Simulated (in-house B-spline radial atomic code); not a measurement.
# Mt⁸⁵⁺: excited configurations

How much energy does it take to promote electrons of Mt⁸⁵⁺ to other shells? Each configuration is solved by itself and compared with the reference.

The numbers are computed with in-house B-spline radial atomic code version 1 (Dirac-Hartree-Fock, average of configuration, Fermi nucleus, basis-set limit), except any that are marked as measured or tabulated.

## 1. The atom as given

- element: meitnerium (Z = 109)
- charge: +85
- electrons: 24
- configuration: [Ar] 3d6
- Hamiltonian: Dirac-Coulomb
- nucleus: Fermi, rms radius 6.020 fm

The outer shells:

[Ar] 3d6
```
[Ar] core
3d [↑↓][↑ ][↑ ][↑ ][↑ ]
```

The boxes draw the filling by Hund's rule, which heavy ions in jj coupling don't follow; these runs average over all states of the configuration.

Settings, as recorded:

```ini
Z = 109
electrons = 24.0
configuration = [Ar] 3d6
hamiltonian = dirac
method = hf
spin_polarised = False
nucleus = fermi
rms_radius = 6.019619753085271
mass_number = 277
atomic_mass = 277.153525
speed_of_light = 137.035999084
```

This reference run was done before. Its total energy is -35255.924429 hartree, and its levels are (the highest eight at most):

```
orbital  occupation  energy (eV)  <r> (bohr)
  2s1/2           2     -43214.5     0.04226
  2p1/2           2     -42220.1     0.03309
  2p3/2           4     -32828.0     0.04572
  3s1/2           2     -16221.2      0.1087
  3p1/2           2     -15787.4      0.1006
  3p3/2           4     -13345.4      0.1208
  3d3/2         2.4     -12781.2      0.1025
  3d5/2         3.6     -12335.9      0.1081
```

## 2. Run with [Ar] 3d5 5s1

The settings differ from step 1 so:

```diff
@@ -2,3 +2,3 @@
 electrons = 24.0
-configuration = [Ar] 3d6
+configuration = [Ar] 3d5 5s1
 hamiltonian = dirac
```

The program writes no log. Results of the run, from its result record (rounded, main fields):

```text
{
  "status": "converged",
  "iterations": 7,
  "energy [hartree]": {"total": -34979.6912259, "kinetic": 51201.4207318, "nuclear": -89454.1273079, "coulomb": 3615.8794196, "exact_exchange": -342.864069428},
  "breit [hartree]": {"gaunt": 68.41156, "retardation": -6.390777, "frequency_dependence": -2.136155},
  "qed [hartree]": {"self_energy": 73.96049, "uehling": -25.10274, "wichmann_kroll": 1.56059},
  "recoil [hartree]": 0.03992628,
  "total_with_corrections [hartree]": -34869.3483294,
  "orbitals [hartree, bohr; first row names the columns]": [
    ["name", "occ", "eps", "<r>"],
    ["1s1/2", 2.0, -6847.7901, 0.01034],
    ["2s1/2", 2.0, -1594.5839, 0.04224],
    ["2p1/2", 2.0, -1558.0495, 0.033082],
    ["2p3/2", 4.0, -1212.7295, 0.04569],
    ["3s1/2", 2.0, -600.56973, 0.10846],
    ["3p1/2", 2.0, -584.73413, 0.10029],
    ["3p3/2", 4.0, -494.42676, 0.12035],
    ["3d3/2", 2.0, -474.5221, 0.1021],
    ["3d5/2", 3.0, -458.00405, 0.10767],
    ["5s1/2", 1.0, -183.53963, 0.35055]
  ],
  "sum_r [bohr^k]": {"-1": 821.3455, "1": 2.130779, "2": 0.3387365},
  "energy_minus_base [hartree]": 276.233203,
  "energy_minus_base_with_corrections [hartree]": 276.001092
}
```

It took 0.31 s on 1 thread, shared host.

energy_minus_base is the energy less that of the reference run.

## 3. [Ne] 3s2 3p5 3d6 4d1

The settings differ from step 2 so:

```diff
@@ -2,3 +2,3 @@
 electrons = 24.0
-configuration = [Ar] 3d5 5s1
+configuration = [Ne] 3s2 3p5 3d6 4d1
 hamiltonian = dirac
```

Results of the run:

```text
{
  "status": "converged",
  "iterations": 7,
  "energy [hartree]": {"total": -34985.9388885, "kinetic": 51025.5497577, "nuclear": -89327.1533109, "coulomb": 3654.02276879, "exact_exchange": -338.358104125},
  "breit [hartree]": {"gaunt": 67.77902, "retardation": -6.336857, "frequency_dependence": -2.082813},
  "qed [hartree]": {"self_energy": 73.5193, "uehling": -24.97588, "wichmann_kroll": 1.552409},
  "recoil [hartree]": 0.03983231,
  "total_with_corrections [hartree]": -34876.4438817,
  "orbitals [hartree, bohr; first row names the columns]": [
    ["name", "occ", "eps", "<r>"],
    ["1s1/2", 2.0, -6847.4804, 0.010338],
    ["2s1/2", 2.0, -1592.4491, 0.042235],
    ["2p1/2", 2.0, -1556.1564, 0.033095],
    ["2p3/2", 4.0, -1210.5426, 0.045728],
    ["3s1/2", 2.0, -598.2372, 0.10855],
    ["3p1/2", 1.6667, -582.93519, 0.10034],
    ["3p3/2", 3.3333, -492.8669, 0.12043],
    ["3d3/2", 2.4, -472.32058, 0.10221],
    ["3d5/2", 3.6, -455.87989, 0.10778],
    ["4d3/2", 0.4, -254.06594, 0.21831],
    ["4d5/2", 0.6, -247.74358, 0.22516]
  ],
  "sum_r [bohr^k]": {"-1": 820.1773, "1": 1.995777, "2": 0.255404},
  "energy_minus_base [hartree]": 269.985541,
  "energy_minus_base_with_corrections [hartree]": 268.905539
}
```

Run time: 0.36 s. Hardware: 1 thread, shared host.

## 4. Run with [Ne] 3s2 3p5 3d6 7p1

The settings differ from step 3 so:

```diff
@@ -2,3 +2,3 @@
 electrons = 24.0
-configuration = [Ne] 3s2 3p5 3d6 4d1
+configuration = [Ne] 3s2 3p5 3d6 7p1
 hamiltonian = dirac
```

Results of the run:

```text
{
  "status": "converged",
  "iterations": 7,
  "energy [hartree]": {"total": -34818.8743203, "kinetic": 50858.6962014, "nuclear": -88913.0616761, "coulomb": 3572.71732816, "exact_exchange": -337.226173656},
  "breit [hartree]": {"gaunt": 67.61165, "retardation": -6.300208, "frequency_dependence": -2.085726},
  "qed [hartree]": {"self_energy": 73.533, "uehling": -24.98155, "wichmann_kroll": 1.552805},
  "recoil [hartree]": 0.03977706,
  "total_with_corrections [hartree]": -34709.5045693,
  "orbitals [hartree, bohr; first row names the columns]": [
    ["name", "occ", "eps", "<r>"],
    ["1s1/2", 2.0, -6851.3562, 0.010338],
    ["2s1/2", 2.0, -1596.2652, 0.04223],
    ["2p1/2", 2.0, -1560.0126, 0.033091],
    ["2p3/2", 4.0, -1214.326, 0.045718],
    ["3s1/2", 2.0, -601.48003, 0.10848],
    ["3p1/2", 1.6667, -586.24497, 0.10026],
    ["3p3/2", 3.3333, -496.00744, 0.12029],
    ["3d3/2", 2.4, -475.59567, 0.10212],
    ["3d5/2", 3.6, -459.10789, 0.10768],
    ["7p1/2", 0.33333, -86.882563, 0.72975],
    ["7p3/2", 0.66667, -81.358577, 0.78023]
  ],
  "sum_r [bohr^k]": {"-1": 816.3784, "1": 2.535373, "2": 0.851849},
  "energy_minus_base [hartree]": 437.050109,
  "energy_minus_base_with_corrections [hartree]": 435.844852
}
```

Run time: 0.39 s. Hardware: 1 thread, shared host.

Radial density 4πr²n(r) and radial functions P(r) = rR(r):

```
r (bohr)      4πr²n    3p3/2   3d5/2    7p3/2
 0.00116      70.89   0.0300  0.0002   0.0082
 0.00174      103.3   0.0611  0.0006   0.0167
 0.00262      141.0   0.1232  0.0021   0.0337
 0.00394      174.7   0.2419  0.0064   0.0659
 0.00593      189.4   0.4575  0.0194   0.1241
 0.00892      176.2   0.8145  0.0570   0.2191
  0.0134      155.7   1.3185  0.1586   0.3484
  0.0202      170.9   1.8328  0.4120   0.4643
  0.0304      203.8   1.9023  0.9527   0.4244
  0.0458      168.6   0.8508  1.8693   0.0483
  0.0689      129.9  -1.3694  2.8692  -0.5144
   0.104      135.8  -3.0964  3.0784  -0.3839
   0.156      56.53  -2.4346  1.9531   0.6372
   0.235      4.176  -0.7208  0.5592   0.0127
   0.354     0.3152  -0.0572  0.0483  -0.6482
   0.532     0.9585  -0.0007  0.0007   1.0618
   0.801      2.180   0.0000  0.0000  -1.4179
    1.21     0.1944   0.0000  0.0000  -0.4897
    1.81  2.832e-05   0.0000  0.0000  -0.0063
    2.73  2.885e-10   0.0000  0.0000   0.0000
```

Clear maxima of the radial density (full grid of the record): 0.0059, 0.030, 0.085, 0.53, 0.80 bohr.

X-ray form factor of the spherical density:

```
sinθ/λ (1/Å)  f (electrons)
           0         24.000
         0.1         23.938
         0.2         23.763
         0.3         23.503
         0.4         23.196
         0.6         22.582
         0.8         22.077
           1         21.627
         1.4         20.444
         1.8         18.902
         2.5         16.060
           4         10.525
           6          6.650
```

## 5. Configuration [Ne] 3s2 3p5 3d6 7f1

The settings differ from step 4 so:

```diff
@@ -2,3 +2,3 @@
 electrons = 24.0
-configuration = [Ne] 3s2 3p5 3d6 7p1
+configuration = [Ne] 3s2 3p5 3d6 7f1
 hamiltonian = dirac
```

Results of the run:

```text
{
  "status": "converged",
  "iterations": 7,
  "energy [hartree]": {"total": -34812.878372, "kinetic": 50843.6735122, "nuclear": -88892.0175401, "coulomb": 3572.65049211, "exact_exchange": -337.184836203},
  "breit [hartree]": {"gaunt": 67.54524, "retardation": -6.290293, "frequency_dependence": -2.081332},
  "qed [hartree]": {"self_energy": 73.51812, "uehling": -24.97897, "wichmann_kroll": 1.552596},
  "recoil [hartree]": 0.03981155,
  "total_with_corrections [hartree]": -34703.5731975,
  "orbitals [hartree, bohr; first row names the columns]": [
    ["name", "occ", "eps", "<r>"],
    ["1s1/2", 2.0, -6851.5014, 0.010338],
    ["2s1/2", 2.0, -1596.2915, 0.042229],
    ["2p1/2", 2.0, -1560.0604, 0.03309],
    ["2p3/2", 4.0, -1214.3402, 0.045717],
    ["3s1/2", 2.0, -601.44308, 0.10847],
    ["3p1/2", 1.6667, -586.20889, 0.10026],
    ["3p3/2", 3.3333, -495.96934, 0.12029],
    ["3d3/2", 2.4, -475.56218, 0.10212],
    ["3d5/2", 3.6, -459.07223, 0.10768],
    ["7f5/2", 0.42857, -77.461814, 0.76101],
    ["7f7/2", 0.57143, -77.010514, 0.76613]
  ],
  "sum_r [bohr^k]": {"-1": 816.1853, "1": 2.535883, "2": 0.858695},
  "energy_minus_base [hartree]": 443.046057,
  "energy_minus_base_with_corrections [hartree]": 441.776224
}
```

Wall time 0.46 s (1 thread, shared host).

## 6. Configuration [Ar] 3d5 7d1

The settings differ from step 5 so:

```diff
@@ -2,3 +2,3 @@
 electrons = 24.0
-configuration = [Ne] 3s2 3p5 3d6 7f1
+configuration = [Ar] 3d5 7d1
 hamiltonian = dirac
```

Results of the run:

```text
{
  "status": "converged",
  "iterations": 7,
  "energy [hartree]": {"total": -34875.3529731, "kinetic": 51035.1483562, "nuclear": -89142.3010535, "coulomb": 3573.96443032, "exact_exchange": -342.164706129},
  "breit [hartree]": {"gaunt": 68.2434, "retardation": -6.369286, "frequency_dependence": -2.140137},
  "qed [hartree]": {"self_energy": 73.74652, "uehling": -25.0237, "wichmann_kroll": 1.556145},
  "recoil [hartree]": 0.0397131,
  "total_with_corrections [hartree]": -34765.3003207,
  "orbitals [hartree, bohr; first row names the columns]": [
    ["name", "occ", "eps", "<r>"],
    ["1s1/2", 2.0, -6850.002, 0.010339],
    ["2s1/2", 2.0, -1596.4475, 0.042239],
    ["2p1/2", 2.0, -1560.0242, 0.033078],
    ["2p3/2", 4.0, -1214.6158, 0.045685],
    ["3s1/2", 2.0, -602.18915, 0.10845],
    ["3p1/2", 2.0, -586.42822, 0.10027],
    ["3p3/2", 4.0, -496.06249, 0.12031],
    ["3d3/2", 2.0, -476.21211, 0.10207],
    ["3d5/2", 3.0, -459.67793, 0.10763],
    ["7d3/2", 0.4, -79.875978, 0.77137],
    ["7d5/2", 0.6, -78.74922, 0.78307]
  ],
  "sum_r [bohr^k]": {"-1": 818.4823, "1": 2.558153, "2": 0.8825759},
  "energy_minus_base [hartree]": 380.571456,
  "energy_minus_base_with_corrections [hartree]": 380.0491
}
```

Run time: 0.38 s. Hardware: 1 thread, shared host.

## 7. Energies above the reference

| net move | configuration | energy above the reference (eV) | with Breit, QED, recoil (eV) | largest <r> (bohr) |
| --- | --- | --- | --- | --- |
| 3p → 4d | [Ne] 3s2 3p5 3d6 4d1 | 7346.68 | 7317.29 | 0.225 |
| 3d → 5s | [Ar] 3d5 5s1 | 7516.69 | 7510.37 | 0.351 |
| 3d → 7d | [Ar] 3d5 7d1 | 10355.9 | 10341.7 | 0.783 |
| 3p → 7p | [Ne] 3s2 3p5 3d6 7p1 | 11892.7 | 11859.9 | 0.780 |
| 3p → 7f | [Ne] 3s2 3p5 3d6 7f1 | 12055.9 | 12021.3 | 0.766 |

Quantum defects of the promoted electron, δ = n − ζ/√(−2ε) with ζ = 86 and ε its orbital energy in hartree:

| promotion | δ |
| --- | --- |
| 3p → 4d | 0.156 |
| 3d → 5s | 0.511 |
| 3d → 7d | 0.167 |
| 3p → 7p | 0.333 |
| 3p → 7f | 0.079 |

What this shows: The energies run from 7346.68 eV (3p → 4d) to 12055.9 eV (3p → 7f). Of those tabulated, the defect is largest for 5s (0.51) and least for 7f (0.08); at this charge much of the defect is relativistic. Two partly filled shells share a symmetry and can mix in the average, which may lower the energy, for: 3p → 4d; 3d → 7d; 3p → 7p. These are averages over configurations, without correlation, not spectroscopic levels.
